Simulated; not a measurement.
# Cl9GeHSi3: single points with varied inputs

Aim: run Cl9GeHSi3 under a spread of inputs, and see what each costs and gives.

The runs use an electronic-structure code, Gaussian basis; the settings change from run to run.

## (1) The geometry

An earlier PBE0-D4 in a triple-zeta def2 set relaxation fixed the geometry.

SMILES `Cl[Si](Cl)(Cl)[GeH]([Si](Cl)(Cl)Cl)[Si](Cl)(Cl)Cl`, 14 atoms, charge 0, spin multiplicity 1.

Atoms are counted from 1 here; the program's logs count them from 0.

Bond lengths: Cl1–Si2 2.036 Å, Si2–Cl3 2.034 Å, Si2–Cl4 2.036 Å, Si2–Ge5 2.375 Å, Ge5–Si6 2.375 Å, Ge5–Si10 2.375 Å, Ge5–H14 1.536 Å, Si6–Cl7 2.036 Å, Si6–Cl8 2.036 Å, Si6–Cl9 2.034 Å, Si10–Cl11 2.036 Å, Si10–Cl12 2.036 Å, Si10–Cl13 2.034 Å. Angles: Cl1–Si2–Cl3 108.9°, Cl1–Si2–Cl4 108.7°, Cl1–Si2–Ge5 110.1°, Cl3–Si2–Cl4 108.9°, Cl3–Si2–Ge5 110.1°, Cl4–Si2–Ge5 110.2°, Si2–Ge5–Si6 109.8°, Si2–Ge5–Si10 109.8°, Si2–Ge5–H14 109.1°, Si6–Ge5–Si10 109.8°, Si6–Ge5–H14 109.1°, Si10–Ge5–H14 109.2°, Ge5–Si6–Cl7 110.1°, Ge5–Si6–Cl8 110.1°, Ge5–Si6–Cl9 110.2°, Cl7–Si6–Cl8 108.7°, Cl7–Si6–Cl9 108.9°, Cl8–Si6–Cl9 108.9° and more.

Geometry (Å):

```mol
Cl9GeHSi3
  3D, bonds by distance, orders not assigned

 14 13  0  0  0  0  0  0  0  0999 V2000
   -2.2960   -0.5243    2.8196 Cl  0  0
   -0.4914   -0.9501    1.9774 Si  0  0
    0.9544    0.0948    2.9547 Cl  0  0
   -0.1251   -2.9415    2.1939 Cl  0  0
   -0.5073   -0.3660   -0.3249 Ge  0  0
   -0.9385    1.9580   -0.5609 Si  0  0
   -0.9667    2.4689   -2.5320 Cl  0  0
   -2.7442    2.4215    0.2586 Cl  0  0
    0.5070    3.0381    0.3779 Cl  0  0
    1.5892   -0.8987   -1.3061 Si  0  0
    1.5783   -0.4199   -3.2854 Cl  0  0
    1.9647   -2.8915   -1.1203 Cl  0  0
    3.0762    0.1400   -0.3854 Cl  0  0
   -1.6136   -1.1584   -1.0383 H   0  0
  1  2  8  0
  2  3  8  0
  2  4  8  0
  2  5  8  0
  5  6  8  0
  6  7  8  0
  6  8  8  0
  6  9  8  0
  5 10  8  0
 10 11  8  0
 10 12  8  0
 10 13  8  0
  5 14  8  0
M  END
```

## (2) r2SCAN0/def2-mTZVPP

This run has atoms shaken by 0.08 Å, density fitting with def2-universal-jkfit, high accuracy.

in.yaml reads:

```yaml
crystal:
  periodic: [false, false, false]
  atoms:
    - {symbol: Cl, position_ang: [-2.219598, -0.456241, 2.786539]}
    - {symbol: Si, position_ang: [-0.445982, -0.955962, 1.967770]}
    - {symbol: Cl, position_ang: [0.915677, 0.116157, 2.872540]}
    - {symbol: Cl, position_ang: [-0.141309, -2.806344, 2.346177]}
    - {symbol: Ge, position_ang: [-0.592682, -0.371703, -0.333495]}
    - {symbol: Si, position_ang: [-0.932698, 2.025805, -0.679012]}
    - {symbol: Cl, position_ang: [-0.938265, 2.463265, -2.457682]}
    - {symbol: Cl, position_ang: [-2.696906, 2.364985, 0.193660]}
    - {symbol: Cl, position_ang: [0.375137, 3.039058, 0.343048]}
    - {symbol: Si, position_ang: [1.748951, -0.859639, -1.434332]}
    - {symbol: Cl, position_ang: [1.420155, -0.520970, -3.225381]}
    - {symbol: Cl, position_ang: [1.855966, -2.843998, -1.107601]}
    - {symbol: Cl, position_ang: [3.088603, 0.063859, -0.410596]}
    - {symbol: H, position_ang: [-1.486580, -1.248695, -1.031387]}
basis:
  gaussian: {orbitals: def2-mTZVPP, fitting: {mean_field: def2-universal-jkfit}}
hamiltonian: {xc: {name: r2SCAN0}}
accuracy: high
```

Run with:

```console
dft run in.yaml --threads 11 --pin off --events-out ev --progress --plain --max-ram 174080MiB --backend cuda --devices 0, --max-vram 75GiB
```

Standard output:

```text
Functional definition: r2SCAN0
  name "r2SCAN0"
  cite "Bursch, Neugebauer, Ehlert & Grimme, J. Chem. Phys. 156, 134105 (2022) doi:10.1063/5.0086040"
  cite "Furness, Kaplan, Ning, Perdew & Sun, J. Phys. Chem. Lett. 11, 8208 (2020) doi:10.1021/acs.jpclett.0c02405"
  cite "Furness, Kaplan, Ning, Perdew & Sun, J. Phys. Chem. Lett. 11, 9248 (2020) doi:10.1021/acs.jpclett.0c03077"
  parent r2scan
  parameter a = 0.25
  parameter k0 = 0.174
  parameter k1 = 0.065
  parameter a1 = 4.9479
  exchange = (1 - a)*r2scan_x(k0 = k0, k1 = k1, a1 = a1) + a*exact_x
  correlation = r2scan_c
1820 factors; integrals over basis functions are off by at most 2.5e-1 eV
mean field evaluation 1: about -192873.6331 eV, gradient 2.5e1 eV
mean field evaluation 2: about -192874.4308 eV, gradient 1.7e1 eV
mean field evaluation 4: about -192874.9497 eV, gradient 1.2e0 eV
mean field evaluation 8: about -192874.9451 eV, gradient 4.1e-2 eV
mean field evaluation 16: about -192874.9451 eV, gradient 9.6e-6 eV
mean field -192874.94505787 eV, -7088.0234955433 hartree, gradient 7.8e-8 eV, S^2 0.000000; 0 other end points of the search recorded, 0 dependent functions left out
reference -192874.94505868 eV, -7088.0234955731 hartree; 114, 114 occupied and 251, 251 virtual orbitals, 1820 factors
Total energy: -192874.94505868 eV, -7088.0234955731 hartree
```

Run time: 7.5 s. Hardware: 1 × H100 with 11 threads of AMD EPYC 7R13, shared host.

## (3) PBE0/aug-cc-pVDZ

This run has atoms shaken by 0.03 Å, the search for lower states set to full.

in.yaml reads:

```yaml
crystal:
  periodic: [false, false, false]
  atoms:
    - {symbol: Cl, position_ang: [-2.311754, -0.568995, 2.778305]}
    - {symbol: Si, position_ang: [-0.494398, -1.011241, 1.951255]}
    - {symbol: Cl, position_ang: [0.944826, 0.122186, 2.909363]}
    - {symbol: Cl, position_ang: [-0.108009, -2.966644, 2.182111]}
    - {symbol: Ge, position_ang: [-0.474214, -0.390459, -0.292553]}
    - {symbol: Si, position_ang: [-0.956783, 1.983028, -0.527709]}
    - {symbol: Cl, position_ang: [-0.939213, 2.527384, -2.493851]}
    - {symbol: Cl, position_ang: [-2.716912, 2.413915, 0.239223]}
    - {symbol: Cl, position_ang: [0.516682, 3.076061, 0.339958]}
    - {symbol: Si, position_ang: [1.637331, -0.867727, -1.278009]}
    - {symbol: Cl, position_ang: [1.594513, -0.469291, -3.258551]}
    - {symbol: Cl, position_ang: [1.943637, -2.859225, -1.147535]}
    - {symbol: Cl, position_ang: [3.072939, 0.125655, -0.432794]}
    - {symbol: H, position_ang: [-1.605663, -1.216310, -1.034628]}
basis:
  gaussian: {orbitals: aug-cc-pVDZ}
hamiltonian: {xc: {name: PBE0}}
scf: {lower_state_search: full}
output: {forces: true}
```

Launched as before.

Standard output, shortened:

```text
Functional definition: PBE0
  name "PBE0"
  cite "Adamo & Barone, J. Chem. Phys. 110, 6158 (1999) doi:10.1063/1.478522"
  cite "Perdew, Burke & Ernzerhof, Phys. Rev. Lett. 77, 3865 (1996) doi:10.1103/PhysRevLett.77.3865"
  parent pbe
[...]
3727 factors; integrals over basis functions are off by at most 4.7e-4 eV
[...]
mean field -192831.62528118 eV, -7086.4315231134 hartree, gradient 6.4e-5 eV, S^2 0.000000; 0 other end points of the search recorded, 0 dependent functions left out
[...]
reference -192831.62537034 eV, -7086.4315263900 hartree; 114, 114 occupied and 255, 255 virtual orbitals, 3727 factors
Total energy: -192831.62537034 eV, -7086.4315263900 hartree
Atom 0 at    -2.311754    -0.568995     2.778305 Å, force    -0.443873     0.047864     0.268572 eV/Å
Atom 1 at    -0.494398    -1.011241     1.951255 Å, force     0.113948     1.004468     0.034247 eV/Å
[...]
Atom 4 at    -0.474214    -0.390459    -0.292553 Å, force    -0.637265     0.236611    -0.940657 eV/Å
Atom 5 at    -0.956783     1.983028    -0.527709 Å, force     1.478576    -1.418421    -0.640570 eV/Å
Atom 6 at    -0.939213     2.527384    -2.493851 Å, force    -0.079241     0.079587    -0.710741 eV/Å
Atom 7 at    -2.716912     2.413915     0.239223 Å, force    -1.957925     0.545870     0.904919 eV/Å
Atom 8 at     0.516682     3.076061     0.339958 Å, force     0.559624     0.456469     0.513498 eV/Å
Atom 9 at     1.637331    -0.867727    -1.278009 Å, force    -2.322931    -0.795224    -0.537923 eV/Å
Atom 10 at     1.594513    -0.469291    -3.258551 Å, force    -0.046766     0.369156    -1.087542 eV/Å
Atom 11 at     1.943637    -2.859225    -1.147535 Å, force     0.274966    -1.189623     0.219210 eV/Å
Atom 12 at     3.072939     0.125655    -0.432794 Å, force     2.230892     1.482025     1.302334 eV/Å
Atom 13 at    -1.605663    -1.216310    -1.034628 Å, force     0.497706     0.363976     0.262541 eV/Å
Dipole moment:    -0.100299    -0.091653    -0.004723 e Å
```

Run time: 6 s. Hardware: 1 × H100 with 11 threads of AMD EPYC 7R13, shared host.

Largest force 2.978 eV/Å, dipole 0.65 D.

## (4) PBE-QIDH/def2-SVP

in.yaml reads:

```yaml
crystal:
  periodic: [false, false, false]
  atoms:
    - {symbol: Cl, position_ang: [-2.296015, -0.524311, 2.819553]}
    - {symbol: Si, position_ang: [-0.491414, -0.950104, 1.977407]}
    - {symbol: Cl, position_ang: [0.954445, 0.094832, 2.954732]}
    - {symbol: Cl, position_ang: [-0.125096, -2.941531, 2.193914]}
    - {symbol: Ge, position_ang: [-0.507270, -0.365954, -0.324910]}
    - {symbol: Si, position_ang: [-0.938483, 1.958010, -0.560863]}
    - {symbol: Cl, position_ang: [-0.966742, 2.468921, -2.531952]}
    - {symbol: Cl, position_ang: [-2.744231, 2.421453, 0.258617]}
    - {symbol: Cl, position_ang: [0.507037, 3.038103, 0.377893]}
    - {symbol: Si, position_ang: [1.589210, -0.898698, -1.306129]}
    - {symbol: Cl, position_ang: [1.578309, -0.419901, -3.285440]}
    - {symbol: Cl, position_ang: [1.964680, -2.891539, -1.120290]}
    - {symbol: Cl, position_ang: [3.076158, 0.139995, -0.385429]}
    - {symbol: H, position_ang: [-1.613588, -1.158375, -1.038301]}
basis:
  gaussian: {orbitals: def2-SVP}
hamiltonian: {xc: {name: PBE-QIDH}}
output: {forces: true}
```

Run with:

```console
dft run in.yaml --threads 11 --pin off --events-out ev --progress --plain --max-ram 174080MiB --backend cpu
```

Standard output, shortened:

```text
Functional definition: PBE-QIDH
  name "PBE-QIDH"
  cite "Brémond, Sancho-García, Pérez-Jiménez & Adamo, J. Chem. Phys. 141, 031101 (2014) doi:10.1063/1.4890314"
  cite "Perdew, Burke & Ernzerhof, Phys. Rev. Lett. 77, 3865 (1996) doi:10.1103/PhysRevLett.77.3865"
[...]
2293 factors; integrals over basis functions are off by at most 1.1e-3 eV
[...]
mean field -192722.15162075 eV, -7082.4084402963 hartree, gradient 8.0e-6 eV, S^2 0.000000; 0 other end points of the search recorded, 0 dependent functions left out
69 core orbitals not correlated: weight in the atoms' cores, before any rotation towards them, 1.000 or more for the frozen orbitals, at most 0.000 for the correlated occupied ones
reference -192722.15163453 eV, -7082.4084408028 hartree; 45, 45 occupied and 139, 139 virtual orbitals, 2293 factors
second order -52.08561564 eV of doubles, -0.00000000 eV of singles
[...]
Atom 4 at    -0.507270    -0.365954    -0.324910 Å, force     0.019542     0.014217     0.011820 eV/Å
Atom 5 at    -0.938483     1.958010    -0.560863 Å, force     0.017384    -0.211585     0.007063 eV/Å
Atom 6 at    -0.966742     2.468921    -2.531952 Å, force     0.010490     0.012965    -0.130072 eV/Å
Atom 7 at    -2.744231     2.421453     0.258617 Å, force    -0.113325     0.009910     0.065609 eV/Å
Atom 8 at     0.507037     3.038103     0.377893 Å, force     0.103981     0.035413     0.066669 eV/Å
Atom 9 at     1.589210    -0.898698    -1.306129 Å, force    -0.198036     0.030766     0.070498 eV/Å
Atom 10 at     1.578309    -0.419901    -3.285440 Å, force    -0.017883     0.045861    -0.120998 eV/Å
Atom 11 at     1.964680    -2.891539    -1.120290 Å, force     0.008550    -0.127171     0.029831 eV/Å
Atom 12 at     3.076158     0.139995    -0.385429 Å, force     0.066589     0.078489     0.077923 eV/Å
Atom 13 at    -1.613588    -1.158375    -1.038301 Å, force     0.112366     0.080166     0.072450 eV/Å
Dipole moment:    -0.134834    -0.097528    -0.087314 e Å
```

Run time: 19 s. Hardware: 11 threads of AMD EPYC 7R13, shared host; peak memory 1.8 GiB.

Largest force 0.212 eV/Å, dipole 0.90 D.

## (5) revPBE0/def2-TZVPP

This run has unrestricted orbitals, atoms shaken by 0.08 Å, D3(BJ) with three-body dispersion.

in.yaml reads:

```yaml
crystal:
  periodic: [false, false, false]
  atoms:
    - {symbol: Cl, position_ang: [-2.284975, -0.457549, 2.721471]}
    - {symbol: Si, position_ang: [-0.534203, -0.935544, 2.024209]}
    - {symbol: Cl, position_ang: [0.851209, 0.153855, 3.087583]}
    - {symbol: Cl, position_ang: [0.051300, -2.897459, 2.173853]}
    - {symbol: Ge, position_ang: [-0.612712, -0.364571, -0.475171]}
    - {symbol: Si, position_ang: [-1.017028, 2.041369, -0.490248]}
    - {symbol: Cl, position_ang: [-0.950029, 2.512063, -2.659737]}
    - {symbol: Cl, position_ang: [-2.671785, 2.402980, 0.265414]}
    - {symbol: Cl, position_ang: [0.395064, 3.008918, 0.472037]}
    - {symbol: Si, position_ang: [1.568553, -0.798919, -1.374744]}
    - {symbol: Cl, position_ang: [1.620277, -0.305894, -3.228101]}
    - {symbol: Cl, position_ang: [1.852712, -2.889217, -1.171669]}
    - {symbol: Cl, position_ang: [3.102102, 0.089956, -0.305366]}
    - {symbol: H, position_ang: [-1.713114, -1.066775, -1.048916]}
basis:
  gaussian: {orbitals: def2-TZVPP}
magnetization: {spin_polarized: true, initial_magnetization: 0}
hamiltonian: {xc: {name: revPBE0}, dispersion: d3bjatm}
output: {forces: true}
```

Run with:

```console
dft run in.yaml --threads 11 --pin off --events-out ev --progress --plain --max-ram 174080MiB --backend cuda --devices 0, --max-vram 75GiB
```

Standard output, shortened:

```text
Functional definition: revPBE0
  name "revPBE0"
  cite "Zhang & Yang, Phys. Rev. Lett. 80, 890 (1998) doi:10.1103/PhysRevLett.80.890"
  cite "Adamo & Barone, J. Chem. Phys. 110, 6158 (1999) doi:10.1063/1.478522"
  cite "Perdew, Burke & Ernzerhof, Phys. Rev. Lett. 77, 3865 (1996) doi:10.1103/PhysRevLett.77.3865"
[...]
4258 factors; their error is unknown
[...]
mean field -192861.62118122 eV, -7087.5338521076 hartree, gradient 2.8e-5 eV, S^2 0.000000; 0 other end points of the search recorded, 0 dependent functions left out
[...]
reference -192861.62123968 eV, -7087.5338542562 hartree; 114, 114 occupied and 452, 452 virtual orbitals, 4258 factors
Total energy: -192863.63872799 eV, -7087.6079955839 hartree
Atom 0 at    -2.284975    -0.457549     2.721471 Å, force    -2.070439     0.186439     0.983526 eV/Å
[...]
Atom 4 at    -0.612712    -0.364571    -0.475171 Å, force     2.300833     1.727964     2.542422 eV/Å
Atom 5 at    -1.017028     2.041369    -0.490248 Å, force     3.607165    -2.497112    -4.439269 eV/Å
Atom 6 at    -0.950029     2.512063    -2.659737 Å, force    -0.120491    -0.158297     1.921196 eV/Å
Atom 7 at    -2.671785     2.402980     0.265414 Å, force    -4.721897     1.227649     1.877170 eV/Å
Atom 8 at     0.395064     3.008918     0.472037 Å, force     1.212120     0.848521     0.570701 eV/Å
Atom 9 at     1.568553    -0.798919    -1.374744 Å, force    -0.080426    -1.698553     3.058128 eV/Å
Atom 10 at     1.620277    -0.305894    -3.228101 Å, force     0.261607     0.726706    -2.706510 eV/Å
Atom 11 at     1.852712    -2.889217    -1.171669 Å, force    -0.066787     0.979862    -0.179187 eV/Å
Atom 12 at     3.102102     0.089956    -0.305366 Å, force    -0.552876    -0.143941    -0.299826 eV/Å
Atom 13 at    -1.713114    -1.066775    -1.048916 Å, force    -1.664125    -1.202823    -1.046766 eV/Å
Dipole moment:    -0.418248     0.103392     0.065244 e Å
```

It took 6.5 s on 1 × H100 with 11 threads of AMD EPYC 7R13, shared host; peak host memory 3 GiB.

Largest force 6.241 eV/Å, dipole 2.09 D, ⟨S²⟩ 0.000.

## (6) wB97M-V/pcseg-2

This run has atoms shaken by 0.08 Å.

in.yaml reads:

```yaml
crystal:
  periodic: [false, false, false]
  atoms:
    - {symbol: Cl, position_ang: [-2.279814, -0.639949, 2.871799]}
    - {symbol: Si, position_ang: [-0.499855, -1.000812, 1.785047]}
    - {symbol: Cl, position_ang: [0.958213, -0.002366, 2.989705]}
    - {symbol: Cl, position_ang: [-0.172941, -2.886493, 2.258187]}
    - {symbol: Ge, position_ang: [-0.601044, -0.339537, -0.317042]}
    - {symbol: Si, position_ang: [-0.816371, 1.867424, -0.563781]}
    - {symbol: Cl, position_ang: [-0.882192, 2.333549, -2.527401]}
    - {symbol: Cl, position_ang: [-2.758164, 2.432962, 0.275263]}
    - {symbol: Cl, position_ang: [0.481146, 3.027517, 0.342167]}
    - {symbol: Si, position_ang: [1.471180, -0.841490, -1.284477]}
    - {symbol: Cl, position_ang: [1.683541, -0.422156, -3.355226]}
    - {symbol: Cl, position_ang: [2.049902, -3.038214, -1.071943]}
    - {symbol: Cl, position_ang: [3.124642, 0.198783, -0.370908]}
    - {symbol: H, position_ang: [-1.674638, -1.053726, -1.037661]}
basis:
  gaussian: {orbitals: pcseg-2}
hamiltonian: {xc: {name: wB97M-V}}
output: {forces: true}
```

Same command.

Standard output, shortened:

```text
Functional definition: wB97M-V
  name "wB97M-V"
  cite "Mardirossian & Head-Gordon, J. Chem. Phys. 144, 214110 (2016) doi:10.1063/1.4952647"
  cite "Becke, J. Chem. Phys. 107, 8554 (1997) doi:10.1063/1.475007"
  cite "Vydrov & Van Voorhis, J. Chem. Phys. 133, 244103 (2010) doi:10.1063/1.3521275"
  # Of w^i u^j: cxij and so on, Table III.
[...]
  gx(w, u) = 1 - cx + cx01*u + cx10*w
  gss(w, u) = css00 + css04*u^4 + css10*w + css20*w^2 + css43*w^4*u^3
  gos(w, u) = cos00 + cos10*w + (cos20 + cos21*u)*w^2 + (cos60 + cos61*u)*w^6
[...]
      + integral(e_c_pw_mod_opposite_spin*gos(b97_w_opposite, b97_u_opposite)) + vv10(b, c)
3628 factors; their error is unknown
505 factors; integrals over basis functions are off by at most 4.0e-5 eV
[...]
Atom 4 at    -0.601044    -0.339537    -0.317042 Å, force     0.681894    -0.629091    -1.288322 eV/Å
Atom 5 at    -0.816371     1.867424    -0.563781 Å, force    -3.033897     2.130255     0.171832 eV/Å
Atom 6 at    -0.882192     2.333549    -2.527401 Å, force     0.027137    -0.109328    -0.218128 eV/Å
Atom 7 at    -2.758164     2.432962     0.275263 Å, force     1.645163    -0.693234    -0.747766 eV/Å
Atom 8 at     0.481146     3.027517     0.342167 Å, force     1.028786     0.491199     0.619526 eV/Å
Atom 9 at     1.471180    -0.841490    -1.284477 Å, force     3.310446    -1.666019    -0.902482 eV/Å
Atom 10 at     1.683541    -0.422156    -3.355226 Å, force    -0.450560    -0.308587     1.584162 eV/Å
Atom 11 at     2.049902    -3.038214    -1.071943 Å, force    -0.934739     2.656527    -0.179911 eV/Å
Atom 12 at     3.124642     0.198783    -0.370908 Å, force    -1.702763    -0.840248    -0.641645 eV/Å
Atom 13 at    -1.674638    -1.053726    -1.037661 Å, force    -0.602926    -0.428045    -0.470998 eV/Å
Dipole moment:    -0.242146     0.050630    -0.338909 e Å
```

Run time: 8 s. Hardware: 1 × H100 with 11 threads of AMD EPYC 7R13, shared host; peak host memory 2.1 GiB.

Largest force 4.912 eV/Å, dipole 2.02 D.

## (7) CAM-B3LYP/pcseg-2

Options: charge -1, multiplicity 2, finite nuclei.

in.yaml reads:

```yaml
crystal:
  periodic: [false, false, false]
  atoms:
    - {symbol: Cl, position_ang: [-2.296015, -0.524311, 2.819553]}
    - {symbol: Si, position_ang: [-0.491414, -0.950104, 1.977407]}
    - {symbol: Cl, position_ang: [0.954445, 0.094832, 2.954732]}
    - {symbol: Cl, position_ang: [-0.125096, -2.941531, 2.193914]}
    - {symbol: Ge, position_ang: [-0.507270, -0.365954, -0.324910]}
    - {symbol: Si, position_ang: [-0.938483, 1.958010, -0.560863]}
    - {symbol: Cl, position_ang: [-0.966742, 2.468921, -2.531952]}
    - {symbol: Cl, position_ang: [-2.744231, 2.421453, 0.258617]}
    - {symbol: Cl, position_ang: [0.507037, 3.038103, 0.377893]}
    - {symbol: Si, position_ang: [1.589210, -0.898698, -1.306129]}
    - {symbol: Cl, position_ang: [1.578309, -0.419901, -3.285440]}
    - {symbol: Cl, position_ang: [1.964680, -2.891539, -1.120290]}
    - {symbol: Cl, position_ang: [3.076158, 0.139995, -0.385429]}
    - {symbol: H, position_ang: [-1.613588, -1.158375, -1.038301]}
basis:
  gaussian: {orbitals: pcseg-2, nuclear_model: gaussian}
total_charge: -1
magnetization: {spin_polarized: true, initial_magnetization: 1}
hamiltonian: {xc: {name: CAM-B3LYP}}
```

Same command.

Standard output, shortened:

```text
Functional definition: CAM-B3LYP
  name "CAM-B3LYP"
  cite "Yanai, Tew & Handy, Chem. Phys. Lett. 393, 51 (2004) doi:10.1016/j.cplett.2004.06.011"
  cite "Iikura, Tsuneda, Yanai & Hirao, J. Chem. Phys. 115, 3540 (2001) doi:10.1063/1.1383587"
  cite "Becke, Phys. Rev. A 38, 3098 (1988) doi:10.1103/PhysRevA.38.3098"
  cite "Lee, Yang & Parr, Phys. Rev. B 37, 785 (1988) doi:10.1103/PhysRevB.37.785"
  cite "Vosko, Wilk & Nusair, Can. J. Phys. 58, 1200 (1980) doi:10.1139/p80-159"
[...]
  # Exact exchange under (alpha + beta erf(omega r))/r, Becke's under what is left of 1/r.
[...]
3062 factors; integrals over basis functions are off by at most 6.4e-4 eV
655 factors; integrals over basis functions are off by at most 7.4e-6 eV
[...]
mean field -192900.03470566 eV, -7088.9455230934 hartree, gradient 9.9e-6 eV, S^2 0.758266; 6 other end points of the search recorded, 0 dependent functions left out
reference -192900.03490161 eV, -7088.9455302942 hartree; 115, 114 occupied and 350, 351 virtual orbitals, 3062 factors
Total energy: -192900.03490161 eV, -7088.9455302942 hartree
```

Run time: 15 s. Hardware: 1 × H100 with 11 threads of AMD EPYC 7R13, shared host.

⟨S²⟩ 0.758.

(Part 1 of 2 ends here.)
